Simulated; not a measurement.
# Si: slide and opening across a plane, part 2 of 3

How does the energy of Si (I4/mmm, No. 139; 12 atoms in the cell) change over two coordinates at once? A grid of runs gives the map.

DFT LDA, scalar-relativistic, plane waves, PAW.

### Step 8. Grid point (0.500, −0.25 Å)

input.yaml reads:

```yaml
crystal:
  lattice:
    - [0.0, 0.0, -3.8165079742]
    - [-3.3010168595, -3.3010168595, -1.9082539871]
    - [-11.3767823129, 8.0757654534, 0.9541269936]
  atoms:
    - { symbol: Si, position: [0.8479996791, 0.5029548836, 0.2787084836] }
    - { symbol: Si, position: [0.1873914029, 0.1635631598, 0.9574919312] }
    - { symbol: Si, position: [0.517695541, 0.3332590217, 0.6181002074] }
    - { symbol: Si, position: [0.4903088045, 0.2183366328, 0.2787084836] }
    - { symbol: Si, position: [0.8297005283, -0.121055091, 0.9574919312] }
    - { symbol: Si, position: [0.1600046664, 0.0486407709, 0.6181002074] }
    - { symbol: Si, position: [0.0601570412, -0.0303570412, 0.0607140823] }
    - { symbol: Si, position: [0.399548765, -0.369748765, 0.7394975299] }
    - { symbol: Si, position: [0.7298529031, -0.2000529031, 0.4001058061] }
    - { symbol: Si, position: [0.2781514424, -0.2483514424, 0.4967028849] }
    - { symbol: Si, position: [0.6084555805, -0.0786555805, 0.1573111611] }
    - { symbol: Si, position: [0.9478473043, -0.4180473043, 0.8360946087] }
basis:
  ecutwfc: 420
kpoints:
  mp_grid: { grid: [9, 7, 3] }
hamiltonian:
  xc: lda
  pseudopotentials: { kind: paw, paw: { folder: soft_1 } }
scf:
  occupations: { method: gaussian, width: 0.03 }
output:
  forces: true
  stress: true
  eigenvalues: true
```

Started as:

```sh
$ dft run input.yaml --threads 2 --pin off --max-ram 4096MiB --backend cpu --events-out ev --progress --plain --runs-dir out
```

Output, shortened:

```text
[...]
SCF converged after 10 iterations
Free energy (F): -7296.381331 eV
[...]
E sigma→0 (E₀):  -7296.380775 eV
Entropy (-TS):   -0.001113 eV (-0.093 meV/atom)
Fermi energy:    6.202189 eV
[...]
--- Forces (eV/Å), atoms counted from 1 ---
  atom   1  Si    -0.08577357     0.00551373    -0.24319859
  atom   2  Si     3.39963569   -10.18098704    -5.64562243
  atom   3  Si     0.00124075     0.00384276    -0.05252504
[...]
  atom   5  Si    10.18114833    -3.39955743     5.64547500
  atom   6  Si    -0.00380891    -0.00109463     0.05265095
  atom   7  Si   -12.27665847    12.27682599    -0.00005364
  atom   8  Si    -0.08796826     0.08778893    -0.00006142
[...]
--- Stress (GPa, compression-positive) ---
       10.733552      -6.396919       2.642004
       -6.396919      10.734864       2.641540
        2.642004       2.641540       7.417539
  P = ⅓ Tr σ = 9.6287 GPa (96.287 kbar)
--- Band table (eV; the first three rows and the last of 95) ---
[...]
```

Wall time 76 s (2 threads of Arm Neoverse N1, shared host); peak memory 0.82 GiB.

On the map this point reads 5443 mJ/m².

### Step 9. The run at (0.000, 1.00 Å)

input.yaml reads:

```yaml
crystal:
  lattice:
    - [0.0, 0.0, -3.8165079742]
    - [-3.3010168595, -3.3010168595, -1.9082539871]
    - [-10.6101573596, 10.6101573596, 1.9082539871]
  atoms:
    - { symbol: Si, position: [0.8363907173, 0.6423091254, 0.25549056] }
    - { symbol: Si, position: [0.1475092754, 0.6423091254, 0.8777276763] }
    - { symbol: Si, position: [0.4919499964, 0.6423091254, 0.5666091181] }
    - { symbol: Si, position: [0.4786998427, 0.3576908746, 0.25549056] }
    - { symbol: Si, position: [0.7898184008, 0.3576908746, 0.8777276763] }
    - { symbol: Si, position: [0.1342591218, 0.3576908746, 0.5666091181] }
    - { symbol: Si, position: [0.0576281355, 0.0, 0.055656271] }
    - { symbol: Si, position: [0.3687466936, 0.0, 0.6778933873] }
    - { symbol: Si, position: [0.7131874146, 0.0, 0.3667748291] }
    - { symbol: Si, position: [0.2574624245, 0.0, 0.4553248489] }
    - { symbol: Si, position: [0.6019031454, 0.0, 0.1442062908] }
    - { symbol: Si, position: [0.9130217035, 0.0, 0.7664434071] }
basis:
  ecutwfc: 420
kpoints:
  mp_grid: { grid: [9, 7, 3] }
hamiltonian:
  xc: lda
  pseudopotentials: { kind: paw, paw: { folder: soft_1 } }
scf:
  occupations: { method: gaussian, width: 0.03 }
output:
  forces: true
  stress: true
  eigenvalues: true
```

Started as:

```sh
$ dft run input.yaml --threads 2 --pin off --max-ram 4096MiB --backend cpu --events-out ev --progress --plain --runs-dir out
```

Output, shortened:

```text
[...]
SCF converged after 10 iterations
Free energy (F): -7300.209987 eV
[...]
E sigma→0 (E₀):  -7300.209445 eV
Entropy (-TS):   -0.001085 eV (-0.090 meV/atom)
Fermi energy:    5.163719 eV
[...]
--- Forces (eV/Å), atoms counted from 1 ---
  atom   1  Si    -0.03015016     0.04517824    -0.00365885
  atom   2  Si    -0.89648621     0.65694381     0.00819333
  atom   3  Si    -0.00564057     0.00164101     0.00134283
[...]
  atom   5  Si    -0.65685858     0.89644651    -0.00819109
  atom   6  Si    -0.00170692     0.00566152    -0.00206025
  atom   7  Si     1.63070798    -1.63075736     0.00302333
  atom   8  Si    -0.08417950     0.08410391     0.00321342
[...]
--- Stress (GPa, compression-positive) ---
       -3.223281       1.872810      -0.011161
        1.872810      -3.223453      -0.003484
       -0.011161      -0.003484      -0.303166
  P = ⅓ Tr σ = -2.2500 GPa (-22.500 kbar)
--- Band table (eV; the first three rows and the last of 95) ---
[...]
```

Run time: 74 s. Hardware: 2 threads of Arm Neoverse N1, shared host; peak memory 0.87 GiB.

On the map this point reads 2001 mJ/m².

### Step 10. Changing settings: mp_grid.shift [0.5, 0.5, 0.5], spin_polarized true

input.yaml: that of step 9 with these lines changed.

```diff
@@ -21,3 +21,3 @@
 kpoints:
-  mp_grid: { grid: [9, 7, 3] }
+  mp_grid: { grid: [9, 7, 3], shift: [0.5, 0.5, 0.5] }
 hamiltonian:
@@ -29,3 +29,5 @@
   forces: true
+  eigenvalues: true
   stress: true
-  eigenvalues: true
+magnetization:
+  spin_polarized: true
```

Started as:

```sh
$ dft run input.yaml --threads 2 --pin off --max-ram 4096MiB --backend cpu --events-out ev --progress --plain --runs-dir out
```

Output:

```text
Warning: <dir> the record states the generating functional pbe (its physics header spells it `PBE`), which answers neither for hamiltonian.xc's functional nor for the lda family's — results may be inconsistent (PPs are generated against a specific XC)
Warning: crystal.symmetry: narrowed to the stabiliser of the k-point mesh — unitary ops 4 → 1; excluded 3 operations that carry a point of the 9×7×3 mesh (shift [0.5, 0.5, 0.5]) off the mesh (the run samples exactly the mesh kpoints.mp_grid names, as under crystal.symmetry.detect: false, and its converged state has the mesh's symmetry, not the crystal's; ε∞, the Born charges and the force constants of a linear response (`dielectric:` by the response, `phonons.method: dfpt`) are averaged over those of the crystal's operations that the state keeps within a tolerance, where `mesh_tensors`, `unaveraged_element` or `gamma_mean_max_change_ev_ang2` stands beside them; a row that `dielectric.field_direction` solves alone is averaged likewise, with nothing beside; a Γ-centred mesh of equal divisions is mapped onto itself by every operation and keeps the whole group, as does a half-shifted one under kpoints.further_shifts: images)
Warning: RAYON_NUM_THREADS=2 ignored (pool sized by the plan → 2); use --threads N
Engine: dft, aarch64-unknown-linux-gnu
[... 1 set-up line as earlier in the session ...]
Pseudopotential: Si, paw, valence charge 4, recommended cutoff 420 eV (normal), <dir>
Functional definition: SPW92
  exchange = slater_x
  correlation = pw_c
Crystal: 12 atoms, lattice volume = 267.341 Å³
Basis set: ecut = 420 eV, 5259 PW (Γ)
Bands: 36, of which v1, the nominal top of the filled ones, is band 24 counted from 1 (23 counted from 0)
Symmetry: 1 space group operations
k-points: 95 of 189 (time reversal used)
Non-local potential: Si, projectors of the file, l = 0: 2, l = 1: 2, l = 2: 1
PAW form: soft (Blöchl's): semilocal exchange-correlation on the pseudo side does not see the compensation charge
PAW frozen core: Si, regenerated for the run's functional, and the local potential with it (the file was generated under x = pbe(κ = 0.804, μ = 0.2195149727645171), c = pbe(β = 0.06672455060314922))
PAW one-centre angular grid: Si, 110 points (default); XC on 64 Gauss nodes
Initial density: superposition of atomic densities (chi_scale 0.1, normalization cell)
Initial wavefunctions: pseudopotential atomic-orbital guess
Functional: x = slater, c = lda
SCF iter   1: F=—  HF=-7301.922394 eV  |F-HF|=—  |Δ(HF+E_count)|=         —  Δρ=2.15e-2 (↑2.15e-2 ↓2.15e-2)  dr2=5.53e0  dr2_m=0.00e0  M=0.000 μB ∫|m|=0.000 μB  β_m=0.30  ethr=3.10e-3  ⟨swp⟩=8.7  Hψ=21067  notcnv=0  defer=15
preconditioner: auto → Kerker (q_TF=auto, 2.049 Å⁻¹)  [metal: Δε(μ)=0.016 eV  Ē_g=7.652 eV  σ=0.030 eV  W_gap=0.28  n_scr=38 (ndim 8)  ℏωp=15.7 eV  f_vac=0.000  D(μ)=1.94/eV (n_scr^D=4)]
spin=Collinear: Kerker preconditioning applied to the charge; magnetization (m = ρ↑ − ρ↓) channel mixes plain (no charge-response kernel on spin).
SCF iter   2: F=—  HF=-7301.240673 eV  |F-HF|=—  |Δ(HF+E_count)|=   6.82e-1  Δρ=1.62e-2 (↑1.62e-2 ↓1.62e-2)  dr2=3.28e0  dr2_m=0.00e0  M=0.000 μB ∫|m|=0.000 μB  β_m=0.65  ethr=3.10e-3  ⟨swp⟩=1.0  Hψ=4180  notcnv=0  defer=57
SCF iter   3: F=—  HF=-7295.252092 eV  |F-HF|=—  |Δ(HF+E_count)|=    5.99e0  Δρ=1.36e-2 (↑1.30e-2 ↓1.36e-2)  dr2=3.45e-1  dr2_m=3.93e-1  M=5.460 μB ∫|m|=5.460 μB  ethr=3.10e-3  ⟨swp⟩=3.0  Hψ=6220  notcnv=0  defer=57
Mixer restart at iter 3: flushing history
SCF iter   4: F=—  HF=-7299.590056 eV  |F-HF|=—  |Δ(HF+E_count)|=         —  Δρ=1.19e-2 (↑1.12e-2 ↓1.19e-2)  dr2=6.73e-2  dr2_m=3.19e-1  M=0.391 μB ∫|m|=0.428 μB  β_m=0.65  ethr=7.19e-4  ⟨swp⟩=4.5  Hψ=14093  notcnv=0  defer=944
SCF iter   5: F=—  HF=-7300.104193 eV  |F-HF|=—  |Δ(HF+E_count)|=   5.14e-1  Δρ=5.26e-3 (↑4.71e-3 ↓5.26e-3)  dr2=2.47e-2  dr2_m=5.80e-2  M=0.099 μB ∫|m|=0.153 μB  β_m=0.82  ethr=1.40e-4  ⟨swp⟩=3.2  Hψ=11287  notcnv=0  defer=832
SCF iter   6: F=—  HF=-7300.217225 eV  |F-HF|=—  |Δ(HF+E_count)|=   1.13e-1  Δρ=5.63e-4 (↑5.63e-4 ↓4.46e-4)  dr2=3.26e-3  dr2_m=3.49e-4  M=-0.000 μB ∫|m|=0.022 μB  β_m=0.91  ethr=5.14e-5  ⟨swp⟩=3.0  Hψ=13057  notcnv=0  defer=832
Mixer restart at iter 6: flushing history
SCF iter   7: F=—  HF=-7300.218043 eV  |F-HF|=—  |Δ(HF+E_count)|=         —  Δρ=1.57e-4 (↑1.57e-4 ↓1.57e-4)  dr2=8.12e-4  dr2_m=0.00e0  M=0.000 μB ∫|m|=0.000 μB  β_m=0.91  ethr=6.80e-6  ⟨swp⟩=3.7  Hψ=7130  notcnv=0  defer=292
SCF iter   8: F=—  HF=-7300.218082 eV  |F-HF|=—  |Δ(HF+E_count)|=   3.92e-5  Δρ=8.37e-5 (↑8.37e-5 ↓8.37e-5)  dr2=2.87e-4  dr2_m=0.00e0  M=0.000 μB ∫|m|=0.000 μB  β_m=0.96  ethr=1.69e-6  ⟨swp⟩=1.0  Hψ=4180  notcnv=0  defer=292
SCF iter   9: F=—  HF=-7300.218097 eV  |F-HF|=—  |Δ(HF+E_count)|=   1.45e-5  Δρ=2.27e-5 (↑2.27e-5 ↓2.27e-5)  dr2=4.05e-5  dr2_m=0.00e0  M=0.000 μB ∫|m|=0.000 μB  β_m=0.91  ethr=5.97e-7  ⟨swp⟩=2.6  Hψ=4973  notcnv=0  defer=292
SCF iter  10: F=—  HF=-7300.218166 eV  |F-HF|=—  |Δ(HF+E_count)|=   6.92e-5  Δρ=8.04e-6 (↑8.04e-6 ↓8.04e-6)  dr2=1.14e-5  dr2_m=0.00e0  M=0.000 μB ∫|m|=0.000 μB  β_m=0.96  ethr=8.45e-8  ⟨swp⟩=1.3  Hψ=2939  notcnv=0  defer=292
SCF iter  11: F=—  HF=-7300.218165 eV  |F-HF|=—  |Δ(HF+E_count)|=   1.03e-6  Δρ=2.61e-6 (↑2.61e-6 ↓2.61e-6)  dr2=9.75e-7  dr2_m=0.00e0  M=0.000 μB ∫|m|=0.000 μB  β_m=0.97  ethr=2.38e-8  ⟨swp⟩=1.6  Hψ=2990  notcnv=0  defer=292
SCF iter  12: F=—  HF=-7300.218165 eV  |F-HF|=—  |Δ(HF+E_count)|=   6.67e-8  Δρ=1.17e-6 (↑1.17e-6 ↓1.17e-6)  dr2=1.03e-7  dr2_m=0.00e0  M=0.000 μB ∫|m|=0.000 μB  β_m=0.99  ethr=2.03e-9  ⟨swp⟩=2.1  Hψ=3352  notcnv=0  defer=292
SCF iter  13: F=-7300.218165 eV  HF=-7300.218165 eV  |F-HF|=6.57e-9  |Δ(HF+E_count)|=   7.76e-9  Δρ=3.91e-7 (↑3.91e-7 ↓3.91e-7)  dr2=9.71e-9  dr2_m=0.00e0  M=0.000 μB ∫|m|=0.000 μB  ethr=2.08e-10  ⟨swp⟩=14.7  Hψ=22158  notcnv=0
SCF 1 converged in 13 iterations: F = -7300.218165 eV  dr2 = 9.71e-9
SCF converged after 13 iterations
Magnetization: 0.0000 μB (24.0000 up, 24.0000 down)
Absolute magnetization: 0.0000 μB (∫|ρ↑−ρ↓|)
Spin contamination: 0.0000 ħ² per cell (⟨S²⟩ above its minimum at these occupations)
Per-site moments (μB) at R_I (Å): [(0.0, 0.9591725100789746), (0.0, 0.959172510078975), (0.0, 0.9591725100789744), (0.0, 0.9591725100789746), (0.0, 0.959172510078975), (0.0, 0.9591725100789744), (0.0, 0.9591725100328052), (0.0, 0.9591725100328052), (0.0, 0.9591725100328055), (0.0, 0.9591725100328055), (0.0, 0.9591725100328052), (0.0, 0.9591725100328052)]
Free energy (F): -7300.218165 eV
Harris-Foulkes:  -7300.218165 eV  (|F-HF|=6.57e-9)
Internal energy: -7300.218121 eV  (E = F + TS)
E sigma→0 (E₀):  -7300.218143 eV
Entropy (-TS):   -0.000043 eV (-0.004 meV/atom)
Fermi energy:    5.141623 eV
--- Per-component energies (eV) ---
  E_band       = -0.237156
  E_kinetic    = 481.434381
  E_local      = -518.955078  (includes V_loc(G=0)·N_el)
  E_nonlocal   = 285.484514
  E_hartree    = 173.178178
  E_xc         = -667.888012
  E_vxc        = -571.062603  (∫ρ·V_xc dr)
  E_paw        = -5818.593872  (= ΣΔE_a)
  E_vpaw       = -23.494362  (= ΣTr[D̂ρ^β])
  E_aug_tail   = 0.000441  (compensation charges beyond the density's cutoff)
  E_ewald      = -1235.890641
  E_core_change = 1.011970  (= ΣΔE_core)
  E_smearing   = -0.000043  (= −TS)
  E_closure    = 0.000000  (closes the sum)
  Σ components = -7300.218165   (vs F -7300.218165, Δ=0.00e0)
--- Forces (eV/Å), atoms counted from 1 ---
  atom   1  Si    -0.02434647     0.05243964    -0.00566949
  atom   2  Si    -0.91575300     0.66554253    -0.00808420
  atom   3  Si    -0.00564584    -0.00718143    -0.00631516
  atom   4  Si    -0.05310525     0.02396672     0.00575058
  atom   5  Si    -0.66567810     0.91560313     0.00868115
  atom   6  Si     0.00709252     0.00572802     0.00614168
  atom   7  Si     1.65954284    -1.65989415    -0.00179697
  atom   8  Si    -0.08215527     0.08215746    -0.00166586
  atom   9  Si     0.00496104    -0.00455737    -0.00154339
  atom  10  Si     0.00778428    -0.00768597     0.00124952
  atom  11  Si     0.34482609    -0.34376134     0.00193861
  atom  12  Si    -0.27751956     0.27763911     0.00131401
  max |Σ_I F_I| component: 3.65e-6 eV/Å
--- Stress (GPa, compression-positive) ---
       -3.218086       1.964448       0.001986
        1.964448      -3.217180      -0.004669
        0.001986      -0.004669      -0.288906
  P = ⅓ Tr σ = -2.2414 GPa (-22.414 kbar)
--- Band table (eV; the first three rows and the last of 190) ---
  k-point 0 ↑: bands = ["-6.9172", "-6.5050", "-5.8130", "-4.6752", "-3.8832", "-3.0033", "-0.6877", "-0.6516", "-0.3415", "0.0161", "0.2591", "0.7064", "1.8299", "2.4453", "2.6834", "2.9090", "3.1232", "3.1882", "3.3395", "3.3759", "3.4487", "3.5328", "3.7002", "4.9528", "5.3513", "6.2637", "6.4271", "6.6853", "6.7511", "6.9651", "7.2323", "7.4057", "7.5050", "7.5930", "7.6878", "7.7229"]
  k-point 1 ↑: bands = ["-6.9085", "-6.5353", "-5.7470", "-4.8186", "-3.6381", "-3.1669", "-0.7208", "-0.6818", "-0.2346", "0.0365", "0.2093", "0.7475", "1.9037", "2.3856", "2.5017", "2.9021", "3.1414", "3.2269", "3.3613", "3.3742", "3.4545", "3.5691", "3.7486", "4.7243", "5.4808", "6.3653", "6.6593", "6.7584", "6.7880", "6.9855", "7.2491", "7.3965", "7.4738", "7.5389", "7.6035", "7.6493"]
  k-point 2 ↑: bands = ["-6.9191", "-6.4978", "-5.8274", "-4.6367", "-3.9363", "-2.9756", "-0.6858", "-0.6323", "-0.3724", "0.0132", "0.2690", "0.6969", "1.8173", "2.4593", "2.7228", "2.9123", "3.1208", "3.1739", "3.3293", "3.3781", "3.4475", "3.5264", "3.6939", "5.0035", "5.3334", "6.1824", "6.4097", "6.6819", "6.7624", "6.9648", "7.2259", "7.4073", "7.5095", "7.5893", "7.6907", "7.7689"]
  k-point 94 ↓: bands = ["-5.0772", "-5.0612", "-4.2546", "-3.1051", "-3.0093", "-2.7758", "-2.5955", "-2.3132", "-2.1965", "-1.3132", "-1.1100", "-1.0629", "0.6639", "0.7074", "1.1848", "1.7614", "2.1583", "2.3633", "2.5925", "2.6299", "3.0284", "3.1618", "3.5398", "4.3394", "5.5922", "5.7396", "6.3687", "6.6073", "7.2273", "7.3868", "7.6004", "7.7958", "8.1314", "8.2609", "8.5215", "8.6189"]
```

It took 1.9 min on 2 threads of Arm Neoverse N1, shared host; peak memory 1.3 GiB.

| run | ending | energy change | pressure (GPa) | gap (eV) | force (eV/Å) | cycles | time |
| --- | --- | --- | --- | --- | --- | --- | --- |
| step 9 | converged | 0 | -2.2 | 0.00 | 2.31 | 10 | 74 s |
| variant | converged | -0.7 meV/atom | -2.2 | 0.00 | 2.35 | 13 | 1.9 min |

Changing the k-point mesh and spin polarisation moves the energy by -0.7 meV/atom, and the largest force goes from 2.31 to 2.35 eV/Å. The moments died out, so spin adds nothing to this shift. Cost: 13 SCF cycles against 10, 1.9 min against 74 s.

[end of part 2 of 3]
